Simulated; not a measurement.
**Si₃Ge₂H₁₁ (doublet): relaxing a cheap start**

Aim: relax a generated start of Si₃Ge₂H₁₁ (doublet) and see which bonds hold.

Program: an electronic-structure code, Gaussian basis. Level of theory: UKS PBE0/def2-SVP. These are calculated values, not measurements.

### Step 1. The system as given

16 atoms, charge 0, spin multiplicity 2.

Atoms are counted from 1 here; the program's logs count them from 0.

Bond lengths: Si1–Si2 2.316 Å, Si1–H6 1.467 Å, Si1–H7 1.463 Å, Si1–H8 1.468 Å, Si2–Ge3 2.361 Å, Si2–H9 1.470 Å, Si2–H10 1.471 Å, Ge3–Si4 2.348 Å, Ge3–H11 1.519 Å, Ge3–H12 1.519 Å, Si4–Ge5 2.335 Å, Si4–H13 1.466 Å, Si4–H14 1.468 Å, Ge5–H15 1.502 Å, Ge5–H16 1.505 Å. Angles: Si2–Si1–H6 112.2°, Si2–Si1–H7 112.9°, Si2–Si1–H8 111.0°, H6–Si1–H7 106.9°, H6–Si1–H8 106.4°, H7–Si1–H8 107.0°, Si1–Si2–Ge3 111.2°, Si1–Si2–H9 112.9°, Si1–Si2–H10 111.5°, Ge3–Si2–H9 109.1°, Ge3–Si2–H10 106.8°, H9–Si2–H10 104.9°, Si2–Ge3–Si4 120.8°, Si2–Ge3–H11 110.3°, Si2–Ge3–H12 109.9°, Si4–Ge3–H11 108.1°, Si4–Ge3–H12 107.0°, H11–Ge3–H12 98.4° and more.

The start is a generated structure. Sticks and bond lists go by distance. No spin-orbit coupling is included. 

### Step 2. The run

in.yaml

```yaml
crystal:
  periodic: [false, false, false]
  atoms:
    - {symbol: Si, position_ang: [-0.014930, 2.768510, 0.293270]}
    - {symbol: Si, position_ang: [-1.075270, 1.367790, -1.216630]}
    - {symbol: Ge, position_ang: [0.238180, -0.538140, -1.679830]}
    - {symbol: Si, position_ang: [1.246780, -1.754230, 0.056480]}
    - {symbol: Ge, position_ang: [-0.255980, -2.012930, 1.825190]}
    - {symbol: H, position_ang: [1.211530, 3.352630, -0.259810]}
    - {symbol: H, position_ang: [-0.859320, 3.882180, 0.727340]}
    - {symbol: H, position_ang: [0.383540, 2.034680, 1.501030]}
    - {symbol: H, position_ang: [-1.411240, 2.039370, -2.479870]}
    - {symbol: H, position_ang: [-2.360560, 0.881960, -0.691800]}
    - {symbol: H, position_ang: [-0.535980, -1.513130, -2.549830]}
    - {symbol: H, position_ang: [1.335200, -0.181440, -2.667670]}
    - {symbol: H, position_ang: [1.725380, -3.075950, -0.360040]}
    - {symbol: H, position_ang: [2.418260, -1.027390, 0.559750]}
    - {symbol: H, position_ang: [-1.456050, -2.871750, 1.542870]}
    - {symbol: H, position_ang: [-0.882980, -0.735450, 2.313990]}
basis:
  gaussian: {orbitals: def2-SVP}
magnetization: {spin_polarized: true, initial_magnetization: 1}
hamiltonian: {xc: pbe0}
relax: {f_tol: 0.01, max_steps: 150}
```

On the command line:

```
dft run in.yaml --threads 1 --pin off --events-out ev --progress --plain --max-ram 16896MiB --backend cuda --devices 0, --max-vram 18GiB
```

Output:

```text
Functional definition: PBE0
  name "PBE0"
  cite "Adamo & Barone, J. Chem. Phys. 110, 6158 (1999) doi:10.1063/1.478522"
  cite "Perdew, Burke & Ernzerhof, Phys. Rev. Lett. 77, 3865 (1996) doi:10.1103/PhysRevLett.77.3865"
  parent pbe
  parameter a = 0.25
  parameter kappa = 0.804
  parameter beta = 0.06672455060314922
  exchange = (1 - a)*pbe_x(kappa = kappa, mu = beta*pi^2/3) + a*exact_x
  correlation = pbe_c(beta = beta)
1804 factors; integrals over basis functions are off by at most 3.0e-4 eV
mean field evaluation 1: about -136800.6114 eV, gradient 1.4e1 eV
mean field evaluation 2: about -136801.1424 eV, gradient 1.1e1 eV
mean field evaluation 4: about -136801.4249 eV, gradient 2.8e-1 eV
mean field evaluation 8: about -136801.4315 eV, gradient 6.7e-2 eV
mean field evaluation 16: about -136801.4315 eV, gradient 5.8e-5 eV
mean field -136801.43148134 eV, -5027.3598795987 hartree, gradient 5.8e-5 eV, S^2 0.753006; 0 other end points of the search recorded, 0 dependent functions left out
the calculation of the forces begins
reference -136801.43152069 eV, -5027.3598810447 hartree; 59, 58 occupied and 114, 115 virtual orbitals, 1804 factors
relax step   1: F+E_penalty+E_count = -136801.43148134 eV  Δ(F+E_penalty+E_count) = +0.000e0 eV  max|allowed force component| = 7.886e-1 eV/Å  Δτ_max = 0.0000 Å  (29 SCF iters, accepted)
these checks for a lower state are left out or cut short: starts, cluster_reference, orbital_swaps, neighbouring_geometries, increment
1804 factors; integrals over basis functions are off by at most 3.1e-4 eV
mean field -136801.64202133 eV, -5027.3676168004 hartree, gradient 9.1e-6 eV, S^2 0.752963; 0 other end points of the search recorded, 0 dependent functions left out
the calculation of the forces begins
reference -136801.64206052 eV, -5027.3676182407 hartree; 59, 58 occupied and 114, 115 virtual orbitals, 1804 factors
relax step   2: F+E_penalty+E_count = -136801.64202133 eV  Δ(F+E_penalty+E_count) = -2.105e-1 eV  max|allowed force component| = 2.623e-1 eV/Å  Δτ_max = 0.1742 Å  (31 SCF iters, accepted)
these checks for a lower state are left out or cut short: starts, cluster_reference, orbital_swaps, neighbouring_geometries, increment
1804 factors; integrals over basis functions are off by at most 3.3e-4 eV
mean field -136801.68276856 eV, -5027.3691142335 hartree, gradient 5.5e-5 eV, S^2 0.752996; 0 other end points of the search recorded, 0 dependent functions left out
the calculation of the forces begins
reference -136801.68280796 eV, -5027.3691156816 hartree; 59, 58 occupied and 114, 115 virtual orbitals, 1804 factors
relax step   3: F+E_penalty+E_count = -136801.68276856 eV  Δ(F+E_penalty+E_count) = -4.075e-2 eV  max|allowed force component| = 5.965e-2 eV/Å  Δτ_max = 0.0988 Å  (28 SCF iters, accepted)
these checks for a lower state are left out or cut short: starts, cluster_reference, orbital_swaps, neighbouring_geometries, increment
1804 factors; integrals over basis functions are off by at most 3.1e-4 eV
mean field evaluation 32: about -136801.6926 eV, gradient 7.3e-2 eV
mean field -136801.69270358 eV, -5027.3694793387 hartree, gradient 2.1e-5 eV, S^2 0.752996; 0 other end points of the search recorded, 0 dependent functions left out
the calculation of the forces begins
reference -136801.69274285 eV, -5027.3694807819 hartree; 59, 58 occupied and 114, 115 virtual orbitals, 1804 factors
relax step   4: F+E_penalty+E_count = -136801.69270358 eV  Δ(F+E_penalty+E_count) = -9.935e-3 eV  max|allowed force component| = 3.000e-2 eV/Å  Δτ_max = 0.1237 Å  (30 SCF iters, accepted)
these checks for a lower state are left out or cut short: starts, cluster_reference, orbital_swaps, neighbouring_geometries, increment
1804 factors; integrals over basis functions are off by at most 3.0e-4 eV
mean field -136801.69641304 eV, -5027.3696156590 hartree, gradient 2.1e-5 eV, S^2 0.752986; 0 other end points of the search recorded, 0 dependent functions left out
the calculation of the forces begins
reference -136801.69645209 eV, -5027.3696170941 hartree; 59, 58 occupied and 114, 115 virtual orbitals, 1804 factors
relax step   5: F+E_penalty+E_count = -136801.69641304 eV  Δ(F+E_penalty+E_count) = -3.709e-3 eV  max|allowed force component| = 7.386e-2 eV/Å  Δτ_max = 0.1363 Å  (30 SCF iters, accepted)
these checks for a lower state are left out or cut short: starts, cluster_reference, orbital_swaps, neighbouring_geometries, increment
1804 factors; integrals over basis functions are off by at most 2.9e-4 eV
mean field -136801.69779110 eV, -5027.3696663017 hartree, gradient 5.7e-5 eV, S^2 0.752983; 0 other end points of the search recorded, 0 dependent functions left out
the calculation of the forces begins
reference -136801.69783007 eV, -5027.3696677337 hartree; 59, 58 occupied and 114, 115 virtual orbitals, 1804 factors
relax step   6: F+E_penalty+E_count = -136801.69779110 eV  Δ(F+E_penalty+E_count) = -1.378e-3 eV  max|allowed force component| = 7.350e-2 eV/Å  Δτ_max = 0.0333 Å  (28 SCF iters, accepted)
these checks for a lower state are left out or cut short: starts, cluster_reference, orbital_swaps, neighbouring_geometries, increment
1804 factors; integrals over basis functions are off by at most 2.9e-4 eV
mean field -136801.69915409 eV, -5027.3697163907 hartree, gradient 5.7e-5 eV, S^2 0.752981; 0 other end points of the search recorded, 0 dependent functions left out
the calculation of the forces begins
reference -136801.69919287 eV, -5027.3697178158 hartree; 59, 58 occupied and 114, 115 virtual orbitals, 1804 factors
relax step   7: F+E_penalty+E_count = -136801.69915409 eV  Δ(F+E_penalty+E_count) = -1.363e-3 eV  max|allowed force component| = 3.211e-2 eV/Å  Δτ_max = 0.0601 Å  (28 SCF iters, accepted)
these checks for a lower state are left out or cut short: starts, cluster_reference, orbital_swaps, neighbouring_geometries, increment
1804 factors; integrals over basis functions are off by at most 2.9e-4 eV
mean field -136801.69957650 eV, -5027.3697319138 hartree, gradient 1.9e-5 eV, S^2 0.752988; 0 other end points of the search recorded, 0 dependent functions left out
the calculation of the forces begins
reference -136801.69961522 eV, -5027.3697333369 hartree; 59, 58 occupied and 114, 115 virtual orbitals, 1804 factors
relax step   8: F+E_penalty+E_count = -136801.69957650 eV  Δ(F+E_penalty+E_count) = -4.224e-4 eV  max|allowed force component| = 1.643e-2 eV/Å  Δτ_max = 0.0205 Å  (25 SCF iters, accepted)
these checks for a lower state are left out or cut short: starts, cluster_reference, orbital_swaps, neighbouring_geometries, increment
1804 factors; integrals over basis functions are off by at most 2.9e-4 eV
mean field evaluation 64: about -136801.6999 eV, gradient 2.1e-5 eV
mean field -136801.69986526 eV, -5027.3697425256 hartree, gradient 2.1e-5 eV, S^2 0.752989; 0 other end points of the search recorded, 0 dependent functions left out
the calculation of the forces begins
reference -136801.69990392 eV, -5027.3697439465 hartree; 59, 58 occupied and 114, 115 virtual orbitals, 1804 factors
relax step   9: F+E_penalty+E_count = -136801.69986526 eV  Δ(F+E_penalty+E_count) = -2.888e-4 eV  max|allowed force component| = 1.247e-2 eV/Å  Δτ_max = 0.0241 Å  (26 SCF iters, accepted)
these checks for a lower state are left out or cut short: starts, cluster_reference, orbital_swaps, neighbouring_geometries, increment
1804 factors; integrals over basis functions are off by at most 2.9e-4 eV
mean field -136801.70006566 eV, -5027.3697498903 hartree, gradient 5.2e-5 eV, S^2 0.752997; 0 other end points of the search recorded, 0 dependent functions left out
the calculation of the forces begins
reference -136801.70010429 eV, -5027.3697513098 hartree; 59, 58 occupied and 114, 115 virtual orbitals, 1804 factors
relax step  10: F+E_penalty+E_count = -136801.70006566 eV  Δ(F+E_penalty+E_count) = -2.004e-4 eV  max|allowed force component| = 3.419e-2 eV/Å  Δτ_max = 0.0328 Å  (29 SCF iters, accepted)
these checks for a lower state are left out or cut short: starts, cluster_reference, orbital_swaps, neighbouring_geometries, increment
1804 factors; integrals over basis functions are off by at most 2.9e-4 eV
mean field -136801.70020996 eV, -5027.3697551933 hartree, gradient 1.1e-5 eV, S^2 0.752987; 0 other end points of the search recorded, 0 dependent functions left out
the calculation of the forces begins
reference -136801.70024859 eV, -5027.3697566127 hartree; 59, 58 occupied and 114, 115 virtual orbitals, 1804 factors
relax step  11: F+E_penalty+E_count = -136801.70020996 eV  Δ(F+E_penalty+E_count) = -1.443e-4 eV  max|allowed force component| = 1.738e-2 eV/Å  Δτ_max = 0.0130 Å  (26 SCF iters, accepted)
these checks for a lower state are left out or cut short: starts, cluster_reference, orbital_swaps, neighbouring_geometries, increment
1804 factors; integrals over basis functions are off by at most 2.9e-4 eV
mean field -136801.70041317 eV, -5027.3697626609 hartree, gradient 1.4e-5 eV, S^2 0.752985; 0 other end points of the search recorded, 0 dependent functions left out
the calculation of the forces begins
reference -136801.70045180 eV, -5027.3697640807 hartree; 59, 58 occupied and 114, 115 virtual orbitals, 1804 factors
relax step  12: F+E_penalty+E_count = -136801.70041317 eV  Δ(F+E_penalty+E_count) = -2.032e-4 eV  max|allowed force component| = 2.105e-2 eV/Å  Δτ_max = 0.0278 Å  (27 SCF iters, accepted)
these checks for a lower state are left out or cut short: starts, cluster_reference, orbital_swaps, neighbouring_geometries, increment
1804 factors; integrals over basis functions are off by at most 2.9e-4 eV
mean field -136801.70058228 eV, -5027.3697688759 hartree, gradient 1.9e-5 eV, S^2 0.752978; 0 other end points of the search recorded, 0 dependent functions left out
the calculation of the forces begins
reference -136801.70062094 eV, -5027.3697702965 hartree; 59, 58 occupied and 114, 115 virtual orbitals, 1804 factors
relax step  13: F+E_penalty+E_count = -136801.70058228 eV  Δ(F+E_penalty+E_count) = -1.691e-4 eV  max|allowed force component| = 3.458e-2 eV/Å  Δτ_max = 0.0315 Å  (27 SCF iters, accepted)
these checks for a lower state are left out or cut short: starts, cluster_reference, orbital_swaps, neighbouring_geometries, increment
1804 factors; integrals over basis functions are off by at most 2.9e-4 eV
mean field -136801.70068304 eV, -5027.3697725786 hartree, gradient 2.6e-5 eV, S^2 0.752983; 0 other end points of the search recorded, 0 dependent functions left out
the calculation of the forces begins
reference -136801.70072172 eV, -5027.3697740002 hartree; 59, 58 occupied and 114, 115 virtual orbitals, 1804 factors
relax step  14: F+E_penalty+E_count = -136801.70068304 eV  Δ(F+E_penalty+E_count) = -1.008e-4 eV  max|allowed force component| = 3.347e-2 eV/Å  Δτ_max = 0.0254 Å  (26 SCF iters, accepted)
these checks for a lower state are left out or cut short: starts, cluster_reference, orbital_swaps, neighbouring_geometries, increment
1804 factors; integrals over basis functions are off by at most 2.9e-4 eV
mean field evaluation 96: about -136801.7001 eV, gradient 3.2e-1 eV
mean field -136801.70074610 eV, -5027.3697748962 hartree, gradient 1.7e-5 eV, S^2 0.752983; 0 other end points of the search recorded, 0 dependent functions left out
the calculation of the forces begins
reference -136801.70078482 eV, -5027.3697763189 hartree; 59, 58 occupied and 114, 115 virtual orbitals, 1804 factors
relax step  15: F+E_penalty+E_count = -136801.70074610 eV  Δ(F+E_penalty+E_count) = -6.306e-5 eV  max|allowed force component| = 2.172e-2 eV/Å  Δτ_max = 0.0210 Å  (26 SCF iters, accepted)
these checks for a lower state are left out or cut short: starts, cluster_reference, orbital_swaps, neighbouring_geometries, increment
1804 factors; integrals over basis functions are off by at most 2.9e-4 eV
mean field -136801.70079268 eV, -5027.3697766076 hartree, gradient 7.8e-5 eV, S^2 0.752984; 0 other end points of the search recorded, 0 dependent functions left out
the calculation of the forces begins
reference -136801.70083140 eV, -5027.3697780309 hartree; 59, 58 occupied and 114, 115 virtual orbitals, 1804 factors
relax step  16: F+E_penalty+E_count = -136801.70079268 eV  Δ(F+E_penalty+E_count) = -4.657e-5 eV  max|allowed force component| = 7.462e-3 eV/Å  Δτ_max = 0.0058 Å  (22 SCF iters, accepted)
1804 factors; integrals over basis functions are off by at most 2.9e-4 eV
mean field -136801.70079268 eV, -5027.3697766076 hartree, gradient 7.8e-5 eV, S^2 0.752984; 1 other end points of the search recorded, 0 dependent functions left out
the calculation of the forces begins
reference -136801.70083140 eV, -5027.3697780309 hartree; 59, 58 occupied and 114, 115 virtual orbitals, 1804 factors
Total energy: -136801.70083140 eV, -5027.3697780309 hartree
Atom 0 at     0.142417     2.732108     0.244576 Å, force    -0.000506     0.000406    -0.001827 eV/Å
Atom 1 at    -1.090800     1.301513    -1.148455 Å, force    -0.006099    -0.000193    -0.000517 eV/Å
Atom 2 at     0.241000    -0.569905    -1.808081 Å, force    -0.001311     0.000680     0.000327 eV/Å
Atom 3 at     1.211281    -1.586938     0.132313 Å, force     0.002525    -0.002968     0.002872 eV/Å
Atom 4 at    -0.425242    -2.088559     1.778562 Å, force    -0.007462    -0.000139    -0.000942 eV/Å
Atom 5 at     1.366464     3.209663    -0.469934 Å, force     0.000460     0.000041     0.000655 eV/Å
Atom 6 at    -0.671764     3.917129     0.655164 Å, force     0.000040     0.001205    -0.000724 eV/Å
Atom 7 at     0.566218     1.990549     1.472882 Å, force     0.001467    -0.000783     0.000209 eV/Å
Atom 8 at    -1.567025     2.046561    -2.357023 Å, force     0.001712    -0.000064     0.002217 eV/Å
Atom 9 at    -2.289048     0.798294    -0.404196 Å, force     0.001621     0.000966    -0.000911 eV/Å
Atom 10 at    -0.631121    -1.607357    -2.545196 Å, force     0.000617    -0.000707     0.000500 eV/Å
Atom 11 at     1.355330    -0.108258    -2.773181 Å, force     0.001706     0.000295    -0.001938 eV/Å
Atom 12 at     1.925738    -2.847487    -0.241468 Å, force    -0.001297     0.004480     0.000511 eV/Å
Atom 13 at     2.201660    -0.637886     0.731290 Å, force    -0.001850    -0.002874    -0.000817 eV/Å
Atom 14 at    -1.495877    -3.099517     1.306911 Å, force     0.006345     0.006798     0.002376 eV/Å
Atom 15 at    -1.132671    -0.833200     2.340276 Å, force     0.002033    -0.007142    -0.001991 eV/Å
Dipole moment:     0.004397     0.010876    -0.043770 e Å
```

Run time: 43 s. Hardware: 1 × NVIDIA H100 80GB HBM3 with 1 thread of AMD EPYC 7R13 (Zen 3), shared host; peak host memory 4.1 GiB.

The steps of the relaxation:

| step | energy from step 1 (eV) | largest force component (eV/Å) |
| --- | --- | --- |
| 1 | 0.0000 | 0.7886 |
| 2 | -0.2105 | 0.2623 |
| 3 | -0.2513 | 0.0597 |
| 4 | -0.2612 | 0.0300 |
| 5 | -0.2649 | 0.0739 |
| 6 | -0.2663 | 0.0735 |
| 7 | -0.2677 | 0.0321 |
| 8 | -0.2681 | 0.0164 |
| 9 | -0.2684 | 0.0125 |
| 10 | -0.2686 | 0.0342 |
| 11 | -0.2687 | 0.0174 |
| 12 | -0.2689 | 0.0210 |
| 13 | -0.2691 | 0.0346 |
| 14 | -0.2692 | 0.0335 |
| 15 | -0.2693 | 0.0217 |
| 16 | -0.2693 | 0.0075 |

Distances of close pairs at the start and the end, largest changes first:

| bond | before (Å) | after (Å) | change (Å) |
| --- | --- | --- | --- |
| Ge3–Si4 | 2.348 | 2.396 | +0.048 |
| Ge5–H15 | 1.502 | 1.546 | +0.044 |
| Ge5–H16 | 1.505 | 1.547 | +0.042 |
| Si4–Ge5 | 2.335 | 2.375 | +0.040 |
| Si1–H7 | 1.463 | 1.495 | +0.032 |
| Si1–Si2 | 2.316 | 2.347 | +0.030 |
| Si4–H13 | 1.466 | 1.496 | +0.030 |
| Si2–Ge3 | 2.361 | 2.390 | +0.029 |

Mulliken charges at the end point, from the report:

Si1 0.16; Si2 0.02; Ge3 0.05; Si4 0.07; Ge5 0.05; H6 -0.05; H7 -0.04; H8 -0.05; H9 -0.02; H10 -0.03; H11 -0.02; H12 -0.02; H13 -0.02; H14 -0.03; H15 -0.03; H16 -0.03

At the end: Bond lengths: Si1–Si2 2.347 Å, Si1–H6 1.496 Å, Si1–H7 1.495 Å, Si1–H8 1.496 Å, Si2–Ge3 2.390 Å, Si2–H9 1.498 Å, Si2–H10 1.498 Å, Ge3–Si4 2.396 Å, Ge3–H11 1.543 Å, Ge3–H12 1.545 Å, Si4–Ge5 2.375 Å, Si4–H13 1.496 Å, Si4–H14 1.497 Å, Ge5–H15 1.546 Å, Ge5–H16 1.547 Å. Angles: Si2–Si1–H6 109.9°, Si2–Si1–H7 111.1°, Si2–Si1–H8 109.5°, H6–Si1–H7 108.9°, H6–Si1–H8 108.6°, H7–Si1–H8 108.8°, Si1–Si2–Ge3 110.4°, Si1–Si2–H9 110.1°, Si1–Si2–H10 109.3°, Ge3–Si2–H9 110.1°, Ge3–Si2–H10 108.7°, H9–Si2–H10 108.3°, Si2–Ge3–Si4 109.5°, Si2–Ge3–H11 110.1°, Si2–Ge3–H12 109.9°, Si4–Ge3–H11 109.3°, Si4–Ge3–H12 109.9°, H11–Ge3–H12 108.1° and more.

### Step 3. Results

| quantity | value |
| --- | --- |
| steps | 16 |
| energy gained | 0.269 eV |
| shift from the start (rms) | 0.247 Å |
| total energy | -136801.7008 eV |
| dipole moment | 0.22 D |
| ⟨S²⟩ | 0.753 |

In words: The bonds of the start are those of the end. Ge3–Si4 went from 2.348 to 2.396 Å. No vibrations were run, so this is a stationary point, not a proven minimum, and this spin need not be the ground state's.
